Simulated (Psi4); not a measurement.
# SVWN5/def2-SVPD run of CH6Ge (SMILES [CH3][GeH3])

Wanted: a single-point energy of CH6Ge. 

The results are computed with Psi4 1.11.

7 further runs of the same task are left out: 7 that didn't finish.

## (1) Starting point

CH6Ge: 8 atoms, total charge 0, spin state singlet. SMILES: `[CH3][GeH3]`. The coordinates come from a PBE0-D4/def2-TZVP relaxation.

Bond lengths: C1–Ge2 1.953 Å, C1–H3 1.090 Å, C1–H4 1.090 Å, C1–H5 1.091 Å, Ge2–H6 1.539 Å, Ge2–H7 1.539 Å, Ge2–H8 1.539 Å. Some angles: C1–Ge2–H6 110.4°, C1–Ge2–H7 110.4°, C1–Ge2–H8 110.4°, Ge2–C1–H3 110.3°, Ge2–C1–H4 110.3°, Ge2–C1–H5 110.3°, H6–Ge2–H7 108.5°, H6–Ge2–H8 108.5°, H7–Ge2–H8 108.5°, H3–C1–H4 108.6°.

## (2) A single-point energy at SVWN5/def2-SVPD

input.in reads:

```
memory 1.6 GB

molecule {
  0 1
  C
  Ge 1 1.952803
  H 1 1.090398 2 110.30012
  H 1 1.09046 3 108.63383 2 -121.00575
  H 1 1.090551 3 108.62587 4 -117.99856
  H 2 1.539319 1 110.41329 3 -59.81003
  H 2 1.539302 6 108.5094 1 121.14125
  H 2 1.539231 7 108.50909 6 -117.71891
  units angstrom
  symmetry c1
  no_reorient
  no_com
}

set globals {
  basis                def2-SVPD
  reference            rks
  puream               true
  e_convergence        1e-09
  d_convergence        1e-08
  scf_type             pk
  dft_radial_points    99
  dft_spherical_points 590
}

e, wfn = energy("scf", dft_functional={"name": "SVWN5", "x_functionals": {"LDA_X": {}}, "c_functionals": {"LDA_C_VWN": {}}}, return_wfn=True)
oeprop(wfn, "MULLIKEN_CHARGES", "QUADRUPOLE", "WIBERG_LOWDIN_INDICES", title="SCF")
```

Started as:

```console
$ psi4 -i input.in -o input.out -n 1
```

**Question.** What will come out? Wanted: total energy; dipole moment; HOMO energy; LUMO energy; HOMO–LUMO gap.

**Answer.** As computed:

At SVWN5/def2-SVPD:

| quantity | value |
| --- | --- |
| total energy | -2114.84490 Eh |
| dipole moment | 0.71 D |
| HOMO energy | -7.81 eV |
| LUMO energy | -0.39 eV |
| HOMO–LUMO gap | 7.43 eV |

Mulliken charges run from -0.58 on Ge2 to +0.19 on H8; in a basis this large or diffuse they mean little. Experiment gives 0.64 D for the dipole moment (NIST CCCBDB), so the computed value is 0.07 D (11 %) too high.

**Sources of the measured values.**

From NIST CCCBDB, for the gas: dipole moment 0.64 D.

Timing: the Psi4 run behind this (8 atoms in its input) needed 15 s of wall time on one thread of Intel Xeon Platinum 8375C (Ice Lake). The host was shared, so the time is rough.
